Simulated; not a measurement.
**As2H2+ (doublet): one geometry, many settings**

What do other methods and options give for As2H2+ (doublet) at this geometry, and how long do they take?

Computed with an electronic-structure code, Gaussian basis. Level: the settings change from run to run.

31 further runs of the same task are left out: 13 that didn't finish, 18 set aside as unsound or not needed.

## Step 1: The geometry

The geometry is a PBE0/def2-TZVP stationary point (not a proven minimum) of the parent state, kept for this charge and spin. No spin-orbit coupling is included. The filled d shell of As may be among the frozen orbitals whatever the setting's name suggests; the logs give the count.

4 atoms, charge 1, spin multiplicity 2.

Atoms are counted from 1 here; the program's logs count them from 0.

Bond lengths: As1–As2 2.420 Å, As1–H3 1.525 Å, As1–H4 1.525 Å. Angles: As2–As1–H3 94.1°, As2–As1–H4 94.1°, H3–As1–H4 92.3°.

Coordinates:

```xyz
4

As   -0.0467    0.0000    1.1915
As    0.0198    0.0000   -1.2272
H     1.0011   -1.0996    1.3286
H     1.0011    1.0996    1.3286
```

## Step 2: HF/def2-SVP

File in.yaml:

```yaml
crystal:
  periodic: [false, false, false]
  atoms:
    - {symbol: As, position_ang: [-0.046691, 0.000000, 1.191492]}
    - {symbol: As, position_ang: [0.019756, 0.000000, -1.227241]}
    - {symbol: H, position_ang: [1.001081, -1.099608, 1.328645]}
    - {symbol: H, position_ang: [1.001079, 1.099610, 1.328645]}
basis:
  gaussian: {orbitals: def2-SVP, point_charges: [{charge: -0.50, position_ang: [4.389, 0.070, 0.194]}]}
total_charge: 1
magnetization: {spin_polarized: false, initial_magnetization: 1}
hamiltonian: {xc: hf}
output: {forces: true, orbitals: {seedname: orbitals}}
```

Command:

```bash
$ dft run in.yaml --threads 1 --pin off --events-out ev --progress --plain --max-ram 2393MiB
```

The program printed:

```text
Functional definition: HF
  name "HF"
  cite "Fock, Z. Phys. 61, 126 (1930) doi:10.1007/BF01340294"
  parent pbe
  exchange = exact_x
  correlation = 0
734 factors; integrals over basis functions are off by at most 1.1e-3 eV
mean field evaluation 1: about -121599.6967 eV, gradient 1.4e1 eV
mean field evaluation 2: about -121599.6989 eV, gradient 1.4e1 eV
mean field evaluation 4: about -121600.7763 eV, gradient 2.3e0 eV
mean field evaluation 8: about -121600.8292 eV, gradient 1.5e-1 eV
mean field evaluation 16: about -121600.2687 eV, gradient 5.6e0 eV
mean field evaluation 32: about -121600.7203 eV, gradient 4.3e-1 eV
mean field evaluation 64: about -121600.8243 eV, gradient 3.8e-1 eV
mean field -121600.82959275 eV, -4468.7480635308 hartree, gradient 1.0e-5 eV, S^2 0.750000; 2 other end points of the search recorded, 0 dependent functions left out
the calculation of the forces begins
reference -121600.82959275 eV, -4468.7480635308 hartree; 34, 33 occupied and 40, 41 virtual orbitals, 734 factors
Total energy: -121600.82959275 eV, -4468.7480635308 hartree
Atom 0 at    -0.046691     0.000000     1.191492 Å, force     1.114044     0.000264    -0.354468 eV/Å
Atom 1 at     0.019756     0.000000    -1.227241 Å, force     0.218090     0.004088     0.532380 eV/Å
Atom 2 at     1.001081    -1.099608     1.328645 Å, force    -0.484387     0.016809    -0.067111 eV/Å
Atom 3 at     1.001079     1.099610     1.328645 Å, force    -0.482188    -0.015586    -0.068180 eV/Å
Dipole moment:     0.290870     0.002682    -0.271618 e Å
```

It took 10 s on 1 thread of Intel Xeon at 2.50GHz, shared host.

## Step 3: CCSD/STO-3G

File in.yaml:

```yaml
crystal:
  periodic: [false, false, false]
  atoms:
    - {symbol: As, position_ang: [-0.046691, 0.000000, 1.191492]}
    - {symbol: As, position_ang: [0.019756, 0.000000, -1.227241]}
    - {symbol: H, position_ang: [1.001081, -1.099608, 1.328645]}
    - {symbol: H, position_ang: [1.001079, 1.099610, 1.328645]}
basis:
  gaussian: {orbitals: STO-3G}
total_charge: 1
magnetization: {spin_polarized: false, initial_magnetization: 1}
hamiltonian: {xc: {name: PBE0}}
correlation: {method: ccsd, electrons: outside_noble_gas, diis_vectors: 12}
accuracy: high
scf: {lower_state_search: off}
```

Launched as before.

The program printed:

```text
Functional definition: PBE0
  name "PBE0"
  cite "Adamo & Barone, J. Chem. Phys. 110, 6158 (1999) doi:10.1063/1.478522"
  cite "Perdew, Burke & Ernzerhof, Phys. Rev. Lett. 77, 3865 (1996) doi:10.1103/PhysRevLett.77.3865"
  parent pbe
  parameter a = 0.25
  parameter kappa = 0.804
  parameter beta = 0.06672455060314922
  exchange = (1 - a)*pbe_x(kappa = kappa, mu = beta*pi^2/3) + a*exact_x
  correlation = pbe_c(beta = beta)
these checks for a lower state are left out or cut short: stability, starts, cluster_reference, orbital_swaps, neighbouring_geometries, increment
500 factors; integrals over basis functions are off by at most 5.2e-9 eV
mean field evaluation 1: about -120319.1092 eV, gradient 1.0e1 eV
mean field evaluation 2: about -120319.0911 eV, gradient 1.0e1 eV
mean field evaluation 4: about -120319.8816 eV, gradient 1.9e0 eV
mean field evaluation 8: about -120319.9059 eV, gradient 2.6e-2 eV
mean field evaluation 16: about -120319.9059 eV, gradient 9.8e-8 eV
mean field -120319.90593849 eV, -4421.6749874781 hartree, gradient 9.5e-8 eV, S^2 0.750000; 0 other end points of the search recorded, 0 dependent functions left out
28 core orbitals not correlated: weight in the atoms' cores, before any rotation towards them, 0.991 or more for the frozen orbitals, at most 0.002 for the correlated occupied ones
reference -120260.22863686 eV, -4419.4818870937 hartree; 6, 5 occupied and 4, 5 virtual orbitals, 500 factors
second order -2.00657463 eV of doubles, -0.19507861 eV of singles
cycle   1  -2.35513807 eV  change   -1.6e-1 eV  update   1.2e-1
cycle   2  -2.56352300 eV  change   -2.1e-1 eV  update   4.6e-2
cycle   3  -2.68643209 eV  change   -1.2e-1 eV  update   2.9e-2
cycle   4  -2.71165280 eV  change   -2.5e-2 eV  update   1.8e-2
cycle   5  -2.72179994 eV  change   -1.0e-2 eV  update   9.8e-3
cycle   6  -2.72074001 eV  change    1.1e-3 eV  update   4.3e-3
cycle   7  -2.72245490 eV  change   -1.7e-3 eV  update   2.0e-3
cycle   8  -2.72352725 eV  change   -1.1e-3 eV  update   1.2e-3
cycle   9  -2.72329761 eV  change    2.3e-4 eV  update   8.0e-4
cycle  10  -2.72342824 eV  change   -1.3e-4 eV  update   6.1e-4
cycle  11  -2.72371759 eV  change   -2.9e-4 eV  update   4.9e-4
cycle  12  -2.72370114 eV  change    1.6e-5 eV  update   3.6e-4
cycle  13  -2.72380419 eV  change   -1.0e-4 eV  update   2.0e-4
cycle  14  -2.72380911 eV  change   -4.9e-6 eV  update   1.1e-4
cycle  15  -2.72380732 eV  change    1.8e-6 eV  update   5.0e-5
cycle  16  -2.72379649 eV  change    1.1e-5 eV  update   2.0e-5
cycle  17  -2.72380027 eV  change   -3.8e-6 eV  update   7.5e-6
cycle  18  -2.72380148 eV  change   -1.2e-6 eV  update   2.8e-6
cycle  19  -2.72380050 eV  change    9.8e-7 eV  update   1.1e-6
cycle  20  -2.72380047 eV  change    2.9e-8 eV  update   5.0e-7
cycle  21  -2.72380051 eV  change   -3.8e-8 eV  update   2.7e-7
cycle  22  -2.72380066 eV  change   -1.5e-7 eV  update   1.5e-7
cycle  23  -2.72380057 eV  change    9.2e-8 eV  update   9.6e-8
cycle  24  -2.72380059 eV  change   -1.9e-8 eV  update   6.0e-8
cycle  25  -2.72380056 eV  change    3.0e-8 eV  update   5.0e-8
cycle  26  -2.72379987 eV  change    6.9e-7 eV  update   1.8e-7
cycle  27  -2.72379977 eV  change    9.9e-8 eV  update   1.2e-7
cycle  28  -2.72379971 eV  change    5.9e-8 eV  update   3.4e-8
cycle  29  -2.72379970 eV  change    1.6e-8 eV  update   1.6e-8
cycle  30  -2.72379969 eV  change    5.4e-9 eV  update   7.3e-9
cycle  31  -2.72379969 eV  change  -2.3e-10 eV  update   3.4e-9
cycle  32  -2.72379969 eV  change  -8.5e-12 eV  update   1.0e-9
Total energy: -120262.95243655 eV, -4419.5819848861 hartree
Checks for a lower state left out: stability, starts, cluster_reference, orbital_swaps, neighbouring_geometries, increment
```

Run time: 5.5 s. Hardware: 1 thread of Intel Xeon at 2.50GHz, shared host.

From the report: correlation -2.7238 eV; T1 0.041; largest double amplitude 0.15. The orbitals are Kohn-Sham ones, so correlation energy and T1 don't compare with those on Hartree-Fock orbitals.

## Step 4: CCSD/cc-pVDZ

File in.yaml:

```yaml
crystal:
  periodic: [false, false, false]
  atoms:
    - {symbol: As, position_ang: [-0.046691, 0.000000, 1.191492]}
    - {symbol: As, position_ang: [0.019756, 0.000000, -1.227241]}
    - {symbol: H, position_ang: [1.001081, -1.099608, 1.328645]}
    - {symbol: H, position_ang: [1.001079, 1.099610, 1.328645]}
basis:
  gaussian: {orbitals: cc-pVDZ}
total_charge: 1
magnetization: {spin_polarized: false, initial_magnetization: 1}
hamiltonian: {xc: {name: r2SCAN}}
correlation: {method: ccsd, electrons: outside_noble_gas}
scf: {lower_state_search: full}
output: {forces: true}
```

Same command.

The program printed:

```text
Functional definition: r2SCAN
  name "r2SCAN"
  cite "Furness, Kaplan, Ning, Perdew & Sun, J. Phys. Chem. Lett. 11, 8208 (2020) doi:10.1021/acs.jpclett.0c02405"
  cite "Furness, Kaplan, Ning, Perdew & Sun, J. Phys. Chem. Lett. 11, 9248 (2020) doi:10.1021/acs.jpclett.0c03077"
  parent r2scan
  parameter k0 = 0.174
  parameter k1 = 0.065
  parameter a1 = 4.9479
  exchange = r2scan_x(k0 = k0, k1 = k1, a1 = a1)
  correlation = r2scan_c
744 factors; integrals over basis functions are off by at most 1.2e-3 eV
mean field evaluation 1: about -121701.1274 eV, gradient 2.2e1 eV
mean field evaluation 2: about -121701.1233 eV, gradient 2.2e1 eV
mean field evaluation 4: about -121702.9273 eV, gradient 9.2e0 eV
mean field evaluation 8: about -121703.3388 eV, gradient 7.0e-1 eV
mean field evaluation 16: about -121703.3409 eV, gradient 4.1e-5 eV
mean field evaluation 32: about -121703.2821 eV, gradient 3.0e0 eV
mean field evaluation 64: about -121696.9908 eV, gradient 1.3e1 eV
mean field evaluation 96: about -121703.3420 eV, gradient 4.5e-1 eV
mean field evaluation 128: about -121686.8235 eV, gradient 5.5e1 eV
mean field evaluation 160: about -121700.8585 eV, gradient 2.1e1 eV
mean field -121703.34094169 eV, -4472.5152861197 hartree, gradient 1.2e-6 eV, S^2 0.750000; 12 other end points of the search recorded, 0 dependent functions left out
unrestricted determinant -121613.02355421 eV, -4469.1961833491 hartree, S^2 1.4268
28 core orbitals not correlated: weight in the atoms' cores, before any rotation towards them, 0.999 or more for the frozen orbitals, at most 0.000 for the correlated occupied ones
reference -121611.80996866 eV, -4469.1515849028 hartree; 6, 5 occupied and 30, 31 virtual orbitals, 744 factors
second order -5.45686396 eV of doubles, -0.44130781 eV of singles
cycle   1  -6.12862720 eV  change   -2.4e-1 eV  update   1.1e-1
cycle   2  -6.36104138 eV  change   -2.3e-1 eV  update   5.4e-2
cycle   3  -6.47889688 eV  change   -1.2e-1 eV  update   1.8e-2
cycle   4  -6.48559462 eV  change   -6.7e-3 eV  update   8.5e-3
cycle   5  -6.48822568 eV  change   -2.6e-3 eV  update   5.9e-3
cycle   6  -6.48843334 eV  change   -2.1e-4 eV  update   3.8e-3
cycle   7  -6.48920855 eV  change   -7.8e-4 eV  update   2.3e-3
cycle   8  -6.48975018 eV  change   -5.4e-4 eV  update   1.4e-3
cycle   9  -6.48950340 eV  change    2.5e-4 eV  update   8.8e-4
cycle  10  -6.48961586 eV  change   -1.1e-4 eV  update   6.1e-4
cycle  11  -6.48988258 eV  change   -2.7e-4 eV  update   3.7e-4
cycle  12  -6.48993110 eV  change   -4.9e-5 eV  update   1.7e-4
cycle  13  -6.48998682 eV  change   -5.6e-5 eV  update   8.2e-5
cycle  14  -6.48993353 eV  change    5.3e-5 eV  update   3.9e-5
cycle  15  -6.48993997 eV  change   -6.4e-6 eV  update   2.2e-5
cycle  16  -6.48994010 eV  change   -1.3e-7 eV  update   9.8e-6
cycle  17  -6.48993857 eV  change    1.5e-6 eV  update   6.1e-6
cycle  18  -6.48993739 eV  change    1.2e-6 eV  update   3.9e-6
cycle  19  -6.48993600 eV  change    1.4e-6 eV  update   1.9e-6
cycle  20  -6.48993642 eV  change   -4.1e-7 eV  update   6.8e-7
cycle  21  -6.48993648 eV  change   -6.6e-8 eV  update   2.6e-7
cycle  22  -6.48993648 eV  change    5.0e-9 eV  update   1.7e-7
WARN: the results are in doubt because among natural orbitals full CI differs from the method by -0.083 eV
the calculation of the forces begins
mean field evaluation 192: about -121611.8100 eV, gradient 2.0e1 eV
Total energy: -121618.29990514 eV, -4469.3900856693 hartree
Atom 0 at    -0.046691     0.000000     1.191492 Å, force     0.757495     0.000001    -0.674367 eV/Å
Atom 1 at     0.019756     0.000000    -1.227241 Å, force    -0.103738    -0.000000     0.555712 eV/Å
Atom 2 at     1.001081    -1.099608     1.328645 Å, force    -0.326878    -0.255956     0.059328 eV/Å
Atom 3 at     1.001079     1.099610     1.328645 Å, force    -0.326879     0.255955     0.059328 eV/Å
Dipole moment:     0.156161     0.000000    -0.159476 e Å
In doubt: among natural orbitals full CI differs from the method by -0.083 eV
```

It took 72 s on 1 thread of Intel Xeon at 2.50GHz, shared host.

From the report: correlation -6.4899 eV; T1 0.031; largest double amplitude 0.10. The orbitals are Kohn-Sham ones, so correlation energy and T1 don't compare with those on Hartree-Fock orbitals. The program marks this result as in doubt; its last lines say why.

## Step 5: CCSD on ROHF/cc-pVDZ

Changes to in.yaml since step 4:

```diff
@@ -11,5 +11,3 @@
 magnetization: {spin_polarized: false, initial_magnetization: 1}
-hamiltonian: {xc: {name: r2SCAN}}
 correlation: {method: ccsd, electrons: outside_noble_gas}
-scf: {lower_state_search: full}
 output: {forces: true}
```

Same command.

The program printed:

```text
Functional definition: HF
  name "HF"
  cite "Fock, Z. Phys. 61, 126 (1930) doi:10.1007/BF01340294"
  parent pbe
  exchange = exact_x
  correlation = 0
744 factors; integrals over basis functions are off by at most 1.2e-3 eV
mean field evaluation 1: about -121611.5982 eV, gradient 1.4e1 eV
mean field evaluation 2: about -121611.5992 eV, gradient 1.4e1 eV
mean field evaluation 4: about -121612.6713 eV, gradient 1.9e0 eV
mean field evaluation 8: about -121612.7202 eV, gradient 8.4e-2 eV
mean field evaluation 16: about -121612.7092 eV, gradient 6.5e-1 eV
mean field evaluation 32: about -121610.6414 eV, gradient 2.5e-2 eV
mean field evaluation 64: about -121612.6913 eV, gradient 7.1e-1 eV
mean field evaluation 96: about -121612.3873 eV, gradient 1.1e-2 eV
mean field evaluation 128: about -121608.1666 eV, gradient 1.2e1 eV
mean field evaluation 160: about -121610.2848 eV, gradient 2.9e0 eV
mean field evaluation 192: about -121610.6201 eV, gradient 4.1e-1 eV
mean field evaluation 224: about -121612.7204 eV, gradient 3.2e-2 eV
mean field evaluation 256: about -121610.8008 eV, gradient 4.5e0 eV
mean field evaluation 288: about -121608.1208 eV, gradient 1.5e-3 eV
mean field evaluation 320: about -121604.9468 eV, gradient 1.3e-1 eV
mean field evaluation 352: about -121606.8252 eV, gradient 2.6e0 eV
mean field evaluation 384: about -121608.6666 eV, gradient 3.1e-3 eV
mean field -121612.72041752 eV, -4469.1850432813 hartree, gradient 1.7e-6 eV, S^2 0.750000; 10 other end points of the search recorded, 0 dependent functions left out
mean field evaluation 416: about -121613.0176 eV, gradient 2.5e-1 eV
mean field evaluation 448: about -121612.9364 eV, gradient 7.5e-1 eV
mean field evaluation 480: about -121612.5249 eV, gradient 5.4e0 eV
mean field evaluation 512: about -121612.8468 eV, gradient 1.2e0 eV
mean field evaluation 544: about -121612.0058 eV, gradient 5.3e0 eV
determinant -121612.72041752 eV, -4469.1850432813 hartree, with singles and doubles -121618.69259651 eV, -4469.4045168109 hartree
determinant -121612.38731107 eV, -4469.1728018452 hartree, with singles and doubles -121618.22742750 eV, -4469.3874221652 hartree
determinant -121610.64139563 eV, -4469.1086406360 hartree, with singles and doubles -121616.54558695 eV, -4469.3256156652 hartree
determinant -121612.72041752 eV, -4469.1850432813 hartree, with singles and doubles -121618.69774087 eV, -4469.4047058629 hartree
determinant -121612.38731107 eV, -4469.1728018452 hartree, with singles and doubles -121618.22831764 eV, -4469.3874548772 hartree
unrestricted determinant -121613.02355421 eV, -4469.1961833491 hartree, S^2 1.4268
28 core orbitals not correlated: weight in the atoms' cores, before any rotation towards them, 1.000 or more for the frozen orbitals, at most 0.000 for the correlated occupied ones
reference -121612.72041752 eV, -4469.1850432813 hartree; 6, 5 occupied and 30, 31 virtual orbitals, 744 factors
second order -4.81911518 eV of doubles, -0.06579017 eV of singles
cycle   1  -5.97732433 eV  change   -9.8e-7 eV  update   4.9e-6
cycle   2  -5.97732393 eV  change    4.0e-7 eV  update   3.8e-6
cycle   3  -5.97732343 eV  change    5.0e-7 eV  update   1.8e-6
cycle   4  -5.97732295 eV  change    4.9e-7 eV  update   9.3e-7
cycle   5  -5.97732278 eV  change    1.7e-7 eV  update   5.5e-7
cycle   6  -5.97732275 eV  change    3.0e-8 eV  update   4.1e-7
cycle   7  -5.97732256 eV  change    1.9e-7 eV  update   3.2e-7
cycle   8  -5.97732272 eV  change   -1.6e-7 eV  update   2.5e-7
cycle   9  -5.97732287 eV  change   -1.5e-7 eV  update   1.6e-7
the calculation of the forces begins
Total energy: -121618.69774039 eV, -4469.4047058454 hartree
Atom 0 at    -0.046691     0.000000     1.191492 Å, force     0.760837     0.000001    -0.618887 eV/Å
Atom 1 at     0.019756     0.000000    -1.227241 Å, force    -0.099814    -0.000000     0.507160 eV/Å
Atom 2 at     1.001081    -1.099608     1.328645 Å, force    -0.330511    -0.256278     0.055863 eV/Å
Atom 3 at     1.001079     1.099610     1.328645 Å, force    -0.330511     0.256277     0.055863 eV/Å
Dipole moment:     0.155775     0.000000    -0.153979 e Å
```

Run time: 93 s. Hardware: 1 thread of Intel Xeon at 2.50GHz, shared host.

From the report: correlation -5.9773 eV; T1 0.048; largest double amplitude 0.10.

## Step 6: All runs side by side

 † marks a result that the program doubts.

```
                              level         correlated  functions   energy (eV)   time
HF/def2-SVP (beside a point charge)                            74  -121600.8296   10 s
     CCSD/STO-3G (on PBE0 orbitals)  outside noble gas         38  -120262.9524  5.5 s
CCSD/cc-pVDZ (on r2SCAN orbitals) †  outside noble gas         64  -121618.2999   72 s
               CCSD on ROHF/cc-pVDZ  outside noble gas         64  -121618.6977   93 s
```

## Step 7: Outcome

```
quantity                                  value
    runs                                      4
quickest  CCSD/STO-3G (on PBE0 orbitals), 5.5 s
 slowest             CCSD on ROHF/cc-pVDZ, 93 s
```

Total energies in different bases, with other cores or another treatment of relativity can't be set against each other. CCSD on ROHF/cc-pVDZ took 17 times as long as CCSD/STO-3G (on PBE0 orbitals); the jobs differ in more than the method.
